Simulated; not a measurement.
# TiSi: a test of stability by relaxation and further scans, part 2 of 3

The task, for TiSi: break the symmetry and see whether a relaxation comes back and disturb the structure and relax it again.

DFT PBEsol, scalar-relativistic, plane waves, PAW. The steps go on from the part before.

## Step 5: Relaxing from there

Contents of input.yaml:

```yaml
crystal:
  lattice:
    - [1.8026697252, -2.066287628, 0.0]
    - [1.8026697252, 2.066287628, 0.0]
    - [0.0, 0.0, 3.7927044821]
  atoms:
    - { symbol: Ti, position: [0.471185991, 0.505142244, -0.0060139843] }
    - { symbol: Si, position: [0.028814009, -0.005142244, 0.5060139843] }
basis:
  ecutwfc: 420
kpoints:
  mp_grid: { grid: [12, 12, 10] }
hamiltonian:
  xc: pbesol
scf:
  occupations: { method: gaussian, width: 0.15 }
output:
  forces: true
  stress: true
  eigenvalues: true
relax:
  adjacent_minimum: "off"
  f_tol: 0.01
  max_steps: 80
  cell: { stress_tol: 0.1 }
```

Started as:

```
$ dft run input.yaml --threads 1 --pin off --max-ram 2560MiB --backend cpu --events-out ev --progress --plain --runs-dir out
```

Standard output:

```text
Warning: RAYON_NUM_THREADS=1 ignored (pool sized by the plan → 1); use --threads N
Engine: dft, x86_64-unknown-linux-gnu
Pseudopotentials: kind: paw
Pseudopotential: Ti, paw, valence charge 12, recommended cutoff 420 eV (normal), Ti.paw
Pseudopotential: Si, paw, valence charge 4, recommended cutoff 420 eV (normal), Si.paw
Functional definition: PBEsol
  exchange = pbesol_x
  correlation = pbesol_c
Crystal: 2 atoms, lattice volume = 28.254 Å³
Basis set: ecut = 420 eV, 561 PW (Γ), exchange–correlation on 40×40×54 points (8 copies of the dense FFT grid, shifted against one another)
Bands: 12, of which v1, the nominal top of the filled ones, is band 8 counted from 1 (7 counted from 0)
Symmetry: 1 space group operations
Space group: P1 (ITA 1), of the structure as read, at distance tolerance 3.0e-5 Å
k-points: 724 of 1440 (time reversal used)
Non-local potential: Ti, projectors of the file, l = 0: 3, l = 1: 2, l = 2: 3, l = 3: 1
Non-local potential: Si, projectors of the file, l = 0: 2, l = 1: 2, l = 2: 2
PAW form: soft (Blöchl's): semilocal exchange-correlation on the pseudo side does not see the compensation charge
PAW frozen core: Ti, regenerated for the run's functional, and the local potential with it (the file was generated under x = pbe(κ = 0.804, μ = 0.2195149727645171), c = pbe(β = 0.06672455060314922))
PAW frozen core: Si, regenerated for the run's functional, and the local potential with it (the file was generated under x = pbe(κ = 0.804, μ = 0.2195149727645171), c = pbe(β = 0.06672455060314922))
PAW one-centre angular grid: Ti, 590 points (default); XC on 64 Gauss nodes
PAW one-centre angular grid: Si, 110 points (default); XC on 64 Gauss nodes
Initial density: superposition of atomic densities (neutral atoms: chi_scale 0, normalization atom), corrected by the library's trained network
Initial wavefunctions: pseudopotential atomic-orbital guess
Functional: x = pbesol(κ = 0.804, μ = 0.12345679012345678), c = pbesol(β = 0.046)
SCF iter   1: F=—  HF=-3096.598690 eV  |F-HF|=—  |Δ(HF+E_count)|=         —  Δρ=6.49e-3  dr2=8.09e-3  ethr=1.77e-3  ⟨swp⟩=5.0  Hψ=46351  notcnv=0
preconditioner: auto → none  [metal: Δε(μ)=0.003 eV  Ē_g=6.396 eV  σ=0.150 eV  W_gap=0.01  n_scr=6 (ndim 8)  ℏωp=19.8 eV  f_vac=0.000  D(μ)=1.00/eV (n_scr^D=6)  sad-step TF]
SCF iter   2: F=—  HF=-3096.596384 eV  |F-HF|=—  |Δ(HF+E_count)|=   2.31e-3  Δρ=3.07e-3  dr2=1.86e-3  ethr=5.05e-5  ⟨swp⟩=1.4  Hψ=15789  notcnv=0
SCF iter   3: F=—  HF=-3096.595858 eV  |F-HF|=—  |Δ(HF+E_count)|=   5.27e-4  Δρ=3.01e-4  dr2=1.72e-5  ethr=1.17e-5  ⟨swp⟩=3.0  Hψ=14822  notcnv=0
SCF iter   4: F=—  HF=-3096.595850 eV  |F-HF|=—  |Δ(HF+E_count)|=   7.11e-6  Δρ=1.25e-4  dr2=1.08e-5  ethr=1.08e-7  ⟨swp⟩=2.0  Hψ=13530  notcnv=0
SCF iter   5: F=—  HF=-3096.595847 eV  |F-HF|=—  |Δ(HF+E_count)|=   3.47e-6  Δρ=2.63e-5  dr2=1.88e-7  ethr=6.73e-8  ⟨swp⟩=2.0  Hψ=11438  notcnv=0
SCF iter   6: F=-3096.595847 eV  HF=-3096.595847 eV  |F-HF|=3.96e-9  |Δ(HF+E_count)|=   7.89e-9  Δρ=6.43e-6  dr2=5.64e-9  ethr=6.25e-10  ⟨swp⟩=4.8  Hψ=35647  notcnv=0
SCF 1 converged in 6 iterations: F = -3096.595847 eV  dr2 = 5.64e-9
relax step   1: F+E_penalty+E_count = -3096.59584692 eV  Δ(F+E_penalty+E_count) = +0.000e0 eV  max|allowed force component| = 5.321e-1 eV/Å  Δτ_max = 0.0000 Å  P = +1.031 GPa  Ω = 28.254 Å³  (6 SCF iters, dr2 threshold 1.00e-7 eV, accepted)
Crystal: 2 atoms, lattice volume = 28.201 Å³
Basis set: ecut = 420 eV, 565 PW (Γ), exchange–correlation on 40×40×54 points (8 copies of the dense FFT grid, shifted against one another)
Initial density: handed on by an earlier stage of this run
Initial wavefunctions: those handed on with the density
iter 1 solved again at ethr=9.98e-5 eV; its pass at ethr=3.10e-3 eV (dr2=1.60e-2 eV) is discarded
SCF iter   1: F=—  HF=-3096.638100 eV  |F-HF|=—  |Δ(HF+E_count)|=         —  Δρ=7.19e-3  dr2=1.63e-2  ethr=9.98e-5  ⟨swp⟩=1.0  Hψ=52657  notcnv=0
preconditioner: auto → none  [metal: Δε(μ)=0.002 eV  Ē_g=6.383 eV  σ=0.150 eV  W_gap=0.01  n_scr=6 (ndim 8)  ℏωp=19.8 eV  f_vac=0.000  D(μ)=1.08/eV (n_scr^D=6)]
SCF iter   2: F=—  HF=-3096.633268 eV  |F-HF|=—  |Δ(HF+E_count)|=   4.83e-3  Δρ=2.78e-3  dr2=1.23e-3  ethr=9.98e-5  ⟨swp⟩=2.0  Hψ=11389  notcnv=0
SCF iter   3: F=—  HF=-3096.633032 eV  |F-HF|=—  |Δ(HF+E_count)|=   2.36e-4  Δρ=1.22e-3  dr2=1.54e-4  ethr=7.66e-6  ⟨swp⟩=2.1  Hψ=11566  notcnv=0
SCF iter   4: F=—  HF=-3096.633019 eV  |F-HF|=—  |Δ(HF+E_count)|=   1.23e-5  Δρ=3.41e-4  dr2=7.76e-6  ethr=9.65e-7  ⟨swp⟩=2.6  Hψ=12312  notcnv=0
iter 5 did not close the SCF: its close was put off for the readings that it lacked (scf_convergence_deferred on its scf_iter line)
SCF iter   5: F=-3096.633023 eV  HF=-3096.633023 eV  |F-HF|=3.65e-10  |Δ(HF+E_count)|=   3.34e-6  Δρ=2.44e-5  dr2=5.51e-8  ethr=4.85e-8  ⟨swp⟩=1.8  Hψ=12101  notcnv=0
SCF iter   6: F=-3096.633023 eV  HF=-3096.633023 eV  |F-HF|=4.56e-10  |Δ(HF+E_count)|=   1.18e-8  Δρ=6.30e-6  dr2=3.40e-9  ethr=3.44e-10  ⟨swp⟩=2.0  Hψ=31442  notcnv=0
SCF 2 converged in 6 iterations: F = -3096.633023 eV  dr2 = 3.40e-9
relax step   2: F+E_penalty+E_count = -3096.63302280 eV  Δ(F+E_penalty+E_count) = -3.718e-2 eV  max|allowed force component| = 1.295e-1 eV/Å  Δτ_max = 0.0455 Å  P = +0.634 GPa  Ω = 28.201 Å³  energy of the carried Pulay correction = +9.208e-6 eV  (6 SCF iters, dr2 threshold 2.00e-7 eV, accepted)
Crystal: 2 atoms, lattice volume = 28.273 Å³
iter 1 solved again at ethr=1.78e-5 eV; its pass at ethr=3.10e-3 eV (dr2=2.85e-3 eV) is discarded
SCF iter   1: F=—  HF=-3096.640026 eV  |F-HF|=—  |Δ(HF+E_count)|=         —  Δρ=3.65e-3  dr2=2.92e-3  ethr=1.78e-5  ⟨swp⟩=1.8  Hψ=51671  notcnv=0
preconditioner: auto → none  [metal: Δε(μ)=0.011 eV  Ē_g=6.364 eV  σ=0.150 eV  W_gap=0.04  n_scr=6 (ndim 8)  ℏωp=19.8 eV  f_vac=0.000  D(μ)=1.09/eV (n_scr^D=6)]
SCF iter   2: F=—  HF=-3096.639196 eV  |F-HF|=—  |Δ(HF+E_count)|=   8.31e-4  Δρ=1.46e-3  dr2=2.85e-4  ethr=1.78e-5  ⟨swp⟩=2.1  Hψ=10852  notcnv=0
SCF iter   3: F=—  HF=-3096.639167 eV  |F-HF|=—  |Δ(HF+E_count)|=   2.90e-5  Δρ=4.90e-4  dr2=4.11e-5  ethr=1.78e-6  ⟨swp⟩=2.2  Hψ=11978  notcnv=0
SCF iter   4: F=—  HF=-3096.639128 eV  |F-HF|=—  |Δ(HF+E_count)|=   3.92e-5  Δρ=1.68e-4  dr2=2.09e-6  ethr=2.57e-7  ⟨swp⟩=2.0  Hψ=11120  notcnv=0
iter 5 did not close the SCF: its close was put off for the readings that it lacked (scf_convergence_deferred on its scf_iter line)
SCF iter   5: F=-3096.639128 eV  HF=-3096.639128 eV  |F-HF|=8.54e-9  |Δ(HF+E_count)|=   8.02e-7  Δρ=1.62e-5  dr2=1.72e-8  ethr=1.30e-8  ⟨swp⟩=2.0  Hψ=13261  notcnv=0
SCF iter   6: F=-3096.639128 eV  HF=-3096.639128 eV  |F-HF|=9.19e-11  |Δ(HF+E_count)|=   1.05e-8  Δρ=3.10e-6  dr2=8.07e-10  ethr=1.07e-10  ⟨swp⟩=1.4  Hψ=26464  notcnv=0
SCF 3 converged in 6 iterations: F = -3096.639128 eV  dr2 = 8.07e-10
relax step   3: F+E_penalty+E_count = -3096.63912833 eV  Δ(F+E_penalty+E_count) = -6.106e-3 eV  max|allowed force component| = 6.377e-2 eV/Å  Δτ_max = 0.0258 Å  P = +0.043 GPa  Ω = 28.273 Å³  energy of the carried Pulay correction = -3.144e-6 eV  (6 SCF iters, dr2 threshold 2.00e-7 eV, accepted)
Crystal: 2 atoms, lattice volume = 28.262 Å³
iter 1 solved again at ethr=7.28e-6 eV; its pass at ethr=3.10e-3 eV (dr2=1.17e-3 eV) is discarded
SCF iter   1: F=—  HF=-3096.641084 eV  |F-HF|=—  |Δ(HF+E_count)|=         —  Δρ=2.62e-3  dr2=1.20e-3  ethr=7.28e-6  ⟨swp⟩=2.0  Hψ=51689  notcnv=0
preconditioner: auto → none  [metal: Δε(μ)=0.011 eV  Ē_g=6.365 eV  σ=0.150 eV  W_gap=0.04  n_scr=6 (ndim 8)  ℏωp=19.8 eV  f_vac=0.000  D(μ)=1.08/eV (n_scr^D=6)]
SCF iter   2: F=—  HF=-3096.640766 eV  |F-HF|=—  |Δ(HF+E_count)|=   3.18e-4  Δρ=1.07e-3  dr2=1.36e-4  ethr=7.28e-6  ⟨swp⟩=2.1  Hψ=11057  notcnv=0
SCF iter   3: F=—  HF=-3096.640714 eV  |F-HF|=—  |Δ(HF+E_count)|=   5.17e-5  Δρ=2.07e-4  dr2=3.66e-6  ethr=8.50e-7  ⟨swp⟩=2.6  Hψ=12485  notcnv=0
SCF iter   4: F=—  HF=-3096.640716 eV  |F-HF|=—  |Δ(HF+E_count)|=   1.40e-6  Δρ=4.87e-5  dr2=1.28e-6  ethr=2.29e-8  ⟨swp⟩=2.2  Hψ=12339  notcnv=0
iter 5 did not close the SCF: its close was put off for the readings that it lacked (scf_convergence_deferred on its scf_iter line)
SCF iter   5: F=-3096.640715 eV  HF=-3096.640715 eV  |F-HF|=1.71e-9  |Δ(HF+E_count)|=   3.86e-7  Δρ=9.96e-6  dr2=8.47e-9  ethr=8.02e-9  ⟨swp⟩=2.0  Hψ=11355  notcnv=0
SCF iter   6: F=-3096.640715 eV  HF=-3096.640715 eV  |F-HF|=6.37e-12  |Δ(HF+E_count)|=   2.60e-9  Δρ=2.36e-6  dr2=5.51e-10  ethr=5.29e-11  ⟨swp⟩=1.3  Hψ=26560  notcnv=0
SCF 4 converged in 6 iterations: F = -3096.640715 eV  dr2 = 5.51e-10
relax step   4: F+E_penalty+E_count = -3096.64071543 eV  Δ(F+E_penalty+E_count) = -1.587e-3 eV  max|allowed force component| = 2.014e-2 eV/Å  Δτ_max = 0.0196 Å  P = -0.025 GPa  Ω = 28.262 Å³  energy of the carried Pulay correction = -1.272e-6 eV  (6 SCF iters, dr2 threshold 2.00e-7 eV, accepted)
iter 1 solved again at ethr=9.62e-7 eV; its pass at ethr=3.10e-3 eV (dr2=1.54e-4 eV) is discarded
SCF iter   1: F=—  HF=-3096.640902 eV  |F-HF|=—  |Δ(HF+E_count)|=         —  Δρ=8.06e-4  dr2=1.64e-4  ethr=9.62e-7  ⟨swp⟩=2.0  Hψ=54465  notcnv=0
preconditioner: auto → none  [metal: Δε(μ)=0.011 eV  Ē_g=6.368 eV  σ=0.150 eV  W_gap=0.04  n_scr=6 (ndim 8)  ℏωp=19.8 eV  f_vac=0.000  D(μ)=1.07/eV (n_scr^D=6)]
SCF iter   2: F=—  HF=-3096.640859 eV  |F-HF|=—  |Δ(HF+E_count)|=   4.29e-5  Δρ=3.16e-4  dr2=1.33e-5  ethr=9.62e-7  ⟨swp⟩=2.1  Hψ=11117  notcnv=0
SCF iter   3: F=—  HF=-3096.640817 eV  |F-HF|=—  |Δ(HF+E_count)|=   4.23e-5  Δρ=1.12e-4  dr2=1.99e-6  ethr=8.29e-8  ⟨swp⟩=2.1  Hψ=11590  notcnv=0
SCF iter   4: F=—  HF=-3096.640816 eV  |F-HF|=—  |Δ(HF+E_count)|=   1.95e-7  Δρ=3.71e-5  dr2=1.15e-7  ethr=1.25e-8  ⟨swp⟩=2.1  Hψ=11619  notcnv=0
iter 5 did not close the SCF: its close was put off for the readings that it lacked (scf_convergence_deferred on its scf_iter line)
SCF iter   5: F=-3096.640816 eV  HF=-3096.640816 eV  |F-HF|=1.25e-10  |Δ(HF+E_count)|=   3.04e-8  Δρ=5.63e-6  dr2=3.05e-9  ethr=7.20e-10  ⟨swp⟩=2.5  Hψ=13477  notcnv=0
SCF iter   6: F=-3096.640816 eV  HF=-3096.640816 eV  |F-HF|=3.14e-11  |Δ(HF+E_count)|=  7.74e-10  Δρ=1.07e-6  dr2=8.99e-11  ethr=1.91e-11  ⟨swp⟩=1.8  Hψ=26325  notcnv=0
SCF 5 converged in 6 iterations: F = -3096.640816 eV  dr2 = 8.99e-11
relax step   5: F+E_penalty+E_count = -3096.64081643 eV  Δ(F+E_penalty+E_count) = -1.010e-4 eV  max|allowed force component| = 7.261e-4 eV/Å  Δτ_max = 0.0053 Å  P = -0.064 GPa  Ω = 28.254 Å³  energy of the carried Pulay correction = +7.406e-8 eV  (6 SCF iters, dr2 threshold 4.85e-8 eV, accepted)
Crystal: 2 atoms, lattice volume = 28.239 Å³
iter 1 solved again at ethr=5.56e-8 eV; its pass at ethr=3.10e-3 eV (dr2=8.90e-6 eV) is discarded
SCF iter   1: F=—  HF=-3096.640912 eV  |F-HF|=—  |Δ(HF+E_count)|=         —  Δρ=2.08e-4  dr2=1.07e-5  ethr=5.56e-8  ⟨swp⟩=2.1  Hψ=53843  notcnv=0
preconditioner: auto → none  [metal: Δε(μ)=0.009 eV  Ē_g=6.372 eV  σ=0.150 eV  W_gap=0.03  n_scr=6 (ndim 8)  ℏωp=19.8 eV  f_vac=0.000  D(μ)=1.07/eV (n_scr^D=6)]
SCF iter   2: F=—  HF=-3096.640868 eV  |F-HF|=—  |Δ(HF+E_count)|=   4.33e-5  Δρ=8.31e-5  dr2=7.23e-7  ethr=5.56e-8  ⟨swp⟩=2.1  Hψ=11221  notcnv=0
iter 3 did not close the SCF: its close was put off for the readings that it lacked (scf_convergence_deferred on its scf_iter line)
SCF iter   3: F=-3096.640868 eV  HF=-3096.640868 eV  |F-HF|=1.12e-8  |Δ(HF+E_count)|=   1.28e-8  Δρ=2.64e-5  dr2=5.68e-8  ethr=4.52e-9  ⟨swp⟩=1.9  Hψ=11255  notcnv=0
iter 4 did not close the SCF: its close was put off for the readings that it lacked (scf_convergence_deferred on its scf_iter line)
SCF iter   4: F=-3096.640868 eV  HF=-3096.640868 eV  |F-HF|=5.99e-10  |Δ(HF+E_count)|=   1.40e-8  Δρ=3.62e-6  dr2=1.91e-9  ethr=3.55e-10  ⟨swp⟩=2.0  Hψ=11722  notcnv=0
iter 5 did not close the SCF: its close was put off for the readings that it lacked (scf_convergence_deferred on its scf_iter line)
SCF iter   5: F=-3096.640868 eV  HF=-3096.640868 eV  |F-HF|=3.01e-10  |Δ(HF+E_count)|=  1.01e-10  Δρ=8.93e-7  dr2=3.89e-10  ethr=1.19e-11  ⟨swp⟩=2.1  Hψ=12965  notcnv=0
SCF iter   6: F=-3096.640868 eV  HF=-3096.640868 eV  |F-HF|=4.55e-13  |Δ(HF+E_count)|=  1.10e-10  Δρ=2.44e-7  dr2=6.68e-12  ethr=2.43e-12  ⟨swp⟩=1.0  Hψ=22966  notcnv=0
SCF 6 converged in 6 iterations: F = -3096.640868 eV  dr2 = 6.68e-12
relax step   6: F+E_penalty+E_count = -3096.64086836 eV  Δ(F+E_penalty+E_count) = -5.193e-5 eV  max|allowed force component| = 1.956e-3 eV/Å  Δτ_max = 0.0010 Å  P = +0.039 GPa  Ω = 28.239 Å³  energy of the carried Pulay correction = +2.668e-6 eV  (6 SCF iters, dr2 threshold 1.86e-7 eV, accepted)
Initial wavefunctions: pseudopotential atomic-orbital guess (no wavefunctions were taken with the density)
iter 1 solved again at ethr=4.11e-8 eV; its pass at ethr=3.10e-3 eV (dr2=6.57e-6 eV) is discarded
SCF iter   1: F=—  HF=-3096.640906 eV  |F-HF|=—  |Δ(HF+E_count)|=         —  Δρ=2.63e-5  dr2=4.59e-9  ethr=4.11e-8  ⟨swp⟩=2.9  Hψ=69185  notcnv=0
preconditioner: auto → none  [metal: Δε(μ)=0.009 eV  Ē_g=6.371 eV  σ=0.150 eV  W_gap=0.03  n_scr=6 (ndim 8)  ℏωp=19.8 eV  f_vac=0.000  D(μ)=1.08/eV (n_scr^D=6)]
SCF iter   2: F=—  HF=-3096.640865 eV  |F-HF|=—  |Δ(HF+E_count)|=   4.08e-5  Δρ=1.31e-5  dr2=1.33e-9  ethr=2.87e-11  ⟨swp⟩=2.0  Hψ=13950  notcnv=0
SCF iter   3: F=—  HF=-3096.640865 eV  |F-HF|=—  |Δ(HF+E_count)|=   7.37e-9  Δρ=3.50e-6  dr2=1.11e-10  ethr=8.29e-12  ⟨swp⟩=1.4  Hψ=9292  notcnv=0
iter 4 did not close the SCF: its close was put off for the readings that it lacked (scf_convergence_deferred on its scf_iter line)
SCF iter   4: F=-3096.640865 eV  HF=-3096.640865 eV  |F-HF|=1.05e-11  |Δ(HF+E_count)|=  5.63e-10  Δρ=1.78e-7  dr2=1.16e-11  ethr=1.00e-12  ⟨swp⟩=1.0  Hψ=8696  notcnv=0
iter 5 did not close the SCF: its close was put off for the readings that it lacked (scf_convergence_deferred on its scf_iter line)
SCF iter   5: F=-3096.640865 eV  HF=-3096.640865 eV  |F-HF|=2.27e-12  |Δ(HF+E_count)|=  3.18e-12  Δρ=8.74e-8  dr2=3.58e-12  ethr=1.00e-12  ⟨swp⟩=1.0  Hψ=8688  notcnv=0
iter 6 did not close the SCF: its close was put off for the readings that it lacked (scf_convergence_deferred on its scf_iter line)
SCF iter   6: F=-3096.640865 eV  HF=-3096.640865 eV  |F-HF|=9.09e-13  |Δ(HF+E_count)|=    0.00e0  Δρ=3.47e-8  dr2=4.28e-13  ethr=1.00e-12  ⟨swp⟩=1.0  Hψ=8688  notcnv=0
iter 7 did not close the SCF: its close was put off for the readings that it lacked (scf_convergence_deferred on its scf_iter line)
SCF iter   7: F=-3096.640865 eV  HF=-3096.640865 eV  |F-HF|=9.09e-13  |Δ(HF+E_count)|=    0.00e0  Δρ=1.58e-8  dr2=8.21e-14  ethr=1.00e-12  ⟨swp⟩=1.0  Hψ=8688  notcnv=0
SCF iter   8: F=-3096.640865 eV  HF=-3096.640865 eV  |F-HF|=4.55e-13  |Δ(HF+E_count)|=  9.09e-13  Δρ=3.88e-9  dr2=4.90e-15  ethr=1.00e-12  ⟨swp⟩=1.0  Hψ=20282  notcnv=0
SCF 7 converged in 8 iterations: F = -3096.640865 eV  dr2 = 4.90e-15
relax step   7: F+E_penalty+E_count = -3096.64086526 eV  Δ(F+E_penalty+E_count) = +3.093e-6 eV  max|allowed force component| = 1.955e-3 eV/Å  Δτ_max = 0.0000 Å  P = +0.039 GPa  Ω = 28.239 Å³  stress off target by 7.20e-2 GPa  SCF on the basis re-selected at this cell (its energy is not comparable with the rows above)  (8 SCF iters)
basis re-selected at this cell: Δ(F+E_penalty+E_count) = +3.093e-6 eV, ΔP = +0.000 GPa vs the last step (what re-selecting the basis moved, of the pressure what is left beyond the Pulay correction that the steps carried, after the strain that the cell walked since its last selection, with what the two solves' SCF thresholds leave and, on support functions, any second-order correction that the steps lacked; it is no measure of the basis error at this ecutwfc). This SCF's stress stands 7.20e-2 GPa from its target on what of the cell is left free (relax.cell.stress_tol is 1.00e-1 GPa) and its largest allowed force component is 1.95e-3 eV/Å (relax.f_tol is 1.00e-2 eV/Å): within both
SCF converged after 8 iterations
Free energy (F): -3096.640865 eV
Harris-Foulkes:  -3096.640865 eV  (|F-HF|=4.55e-13)
Internal energy: -3096.628764 eV  (E = F + TS)
E sigma→0 (E₀):  -3096.634815 eV
Entropy (-TS):   -0.012101 eV (-6.051 meV/atom)
Fermi energy:    13.882748 eV
--- Per-component energies (eV) ---
  E_band       = -119.714607
  E_kinetic    = 318.236378
  E_local      = -943.435601  (includes V_loc(G=0)·N_el)
  E_nonlocal   = 35.329727
  E_hartree    = 408.073242
  E_xc         = -154.155742
  E_vxc        = -172.016044  (∫ρ·V_xc dr)
  E_paw        = -1522.005345  (= ΣΔE_a)
  E_vpaw       = -173.975678  (= ΣTr[D̂ρ^β])
  E_aug_tail   = 0.000125  (compensation charges beyond the density's cutoff)
  E_ewald      = -1238.842494
  E_core_change = 0.170945  (= ΣΔE_core)
  E_smearing   = -0.012101  (= −TS)
  E_closure    = -0.000000  (closes the sum)
  Σ components = -3096.640865   (vs F -3096.640865, Δ=0.00e0)
--- Forces (eV/Å), atoms counted from 1 ---
  atom   1  Ti    -0.00088396     0.00195485    -0.00024746
  atom   2  Si     0.00088396    -0.00195485     0.00024747
  max |Σ_I F_I| component: 9.43e-9 eV/Å
--- Stress (GPa, compression-positive) ---
        0.025230      -0.000262      -0.009242
       -0.000262       0.030132      -0.019510
       -0.009242      -0.019510       0.061068
  P = ⅓ Tr σ = 0.0388 GPa (0.388 kbar)
--- Band table (eV; the first three rows and the last of 724) ---
  k-point 0: bands = ["-42.5217", "-19.0512", "-18.5884", "-18.4759", "1.8782", "11.2883", "12.0390", "12.6041", "15.6452", "16.2599", "16.9994", "19.3443"]
  k-point 1: bands = ["-42.5215", "-19.0558", "-18.5882", "-18.4758", "1.9753", "10.5235", "12.6308", "12.6459", "15.5075", "16.1762", "17.0058", "19.6189"]
  k-point 2: bands = ["-42.5210", "-19.0680", "-18.5877", "-18.4754", "2.2521", "9.4210", "12.7027", "13.3364", "15.2044", "15.9801", "17.0224", "20.3207"]
  k-point 723: bands = ["-42.3529", "-19.1163", "-19.0423", "-18.9180", "8.9060", "9.8723", "10.2781", "10.9850", "16.0764", "16.3405", "16.6898", "18.0465"]
--- Relaxed structure (6 steps of the walk, 6 accepted, 1 SCFs on fresh bases) ---
  F+E_penalty+E_count = -3096.64086526 eV   max|allowed force component| = 1.955e-3 eV/Å   (the final SCF, on the basis selected at the relaxed cell)
  cell:  # Å, volume = 28.2390 Å³
    - [1.8050838623767713, -2.0634356801387015, -0.0013012828615501047]
    - [1.8050893173632174, 2.0634404391755283, 0.0014034488419710708]
    - [0.0001074754200517095, 0.002482289473114614, 3.790787874124369]
  atoms:
    - { symbol: Ti, position: [0.5001958363814217, 0.49984353297048256, 3.3268387685737938e-6] }
    - { symbol: Si, position: [-0.0001958363814215711, 0.00015646702951759923, 0.4999966731612315] }
```

Wall time 59 s (1 thread of AMD EPYC 9R45 (Zen 5), shared host); peak memory 0.71 GiB.

Relaxation path:

| step | energy from step 1 (eV/cell) | largest force component (eV/Å) | pressure (GPa) | volume (Å³) |
| --- | --- | --- | --- | --- |
| 1 | 0.0000 | 0.5321 | 1.03 | 28.25 |
| 2 | -0.0372 | 0.1295 | 0.63 | 28.20 |
| 3 | -0.0433 | 0.0638 | 0.04 | 28.27 |
| 4 | -0.0449 | 0.0201 | -0.03 | 28.26 |
| 5 | -0.0450 | 0.0007 | -0.06 | 28.25 |
| 6 | -0.0450 | 0.0020 | 0.04 | 28.24 |
| 7 | -0.0450 | 0.0020 | 0.04 | 28.24 |

Step 1 is the start. Step 7 repeats the geometry before it on a plane-wave basis chosen anew for that cell, so its energy need not be comparable with the rows above.

|  | before | after | change |
| --- | --- | --- | --- |
| a (Å) | 2.742 | 2.742 | 0.0 % |
| b (Å) | 2.742 | 2.742 | 0.0 % |
| c (Å) | 3.793 | 3.791 | -0.1 % |
| α (°) | 90.00 | 89.94 | -0.1 % |
| β (°) | 90.00 | 90.05 | +0.1 % |
| γ (°) | 97.80 | 97.64 | -0.2 % |
| volume (Å³/atom) | 14.13 | 14.12 | -0.1 % |
| shortest distance (Å) | 2.529 | 2.617 | +3.5 % |
| space group (0.01 Å) | P1 | Cmmm | changed |

## Step 6: The disturbance

Atom 2 moved 0.75 Å. Displacements in the unstrained cell, with the mean shift removed:

```tsv
atom	ux (Å)	uy (Å)	uz (Å)
Ti1	0.273	0.176	-0.187
Si2	-0.273	-0.176	0.187
```

## Step 7: Single point of the disturbed structure

Contents of input.yaml:

```yaml
crystal:
  lattice:
    - [1.8026697252, -2.066287628, 0.0]
    - [1.8026697252, 2.066287628, 0.0]
    - [0.0, 0.0, 3.7927044821]
  atoms:
    - { symbol: Ti, position: [0.5330666002, 0.6184159558, -0.0492950165] }
    - { symbol: Si, position: [-0.0330666002, -0.1184159558, 0.5492950165] }
basis:
  ecutwfc: 420
kpoints:
  mp_grid: { grid: [12, 12, 10] }
hamiltonian:
  xc: pbesol
scf:
  occupations: { method: gaussian, width: 0.15 }
output:
  forces: true
  stress: true
  eigenvalues: true
```

Started as:

```
$ dft run input.yaml --threads 1 --pin off --max-ram 2560MiB --backend cpu --events-out ev --progress --plain --runs-dir out
```

Standard output, cut to the lines that bear on the results:

```text
Warning: RAYON_NUM_THREADS=1 ignored (pool sized by the plan → 1); use --threads N
[...]
Pseudopotentials: kind: paw
Pseudopotential: Ti, paw, valence charge 12, recommended cutoff 420 eV (normal), Ti.paw
Pseudopotential: Si, paw, valence charge 4, recommended cutoff 420 eV (normal), Si.paw
Functional definition: PBEsol
[...]
Crystal: 2 atoms, lattice volume = 28.254 Å³
[...]
  atom   1  Ti    -5.38095126    -0.35565312     7.21507875
  atom   2  Si     5.38091002     0.35564974    -7.21506688
[...]
--- Stress (GPa, compression-positive) ---
       29.305930      -9.298528     -35.689826
       -9.298524      11.246524      -4.013208
      -35.689819      -4.013189      53.977313
  P = ⅓ Tr σ = 31.5099 GPa (315.099 kbar)
--- Band table (eV; the first three rows and the last of 724) ---
  k-point 0: bands = ["-42.5297", "-19.1676", "-18.6701", "-18.5084", "2.0041", "10.3061", "12.0607", "12.9043", "15.0262", "15.9725", "16.8007", "19.2733"]
[...]
```

It took 7.1 s on 1 thread of AMD EPYC 9R45 (Zen 5), shared host; peak memory 0.65 GiB.

(Continued in part 3 of 3.)
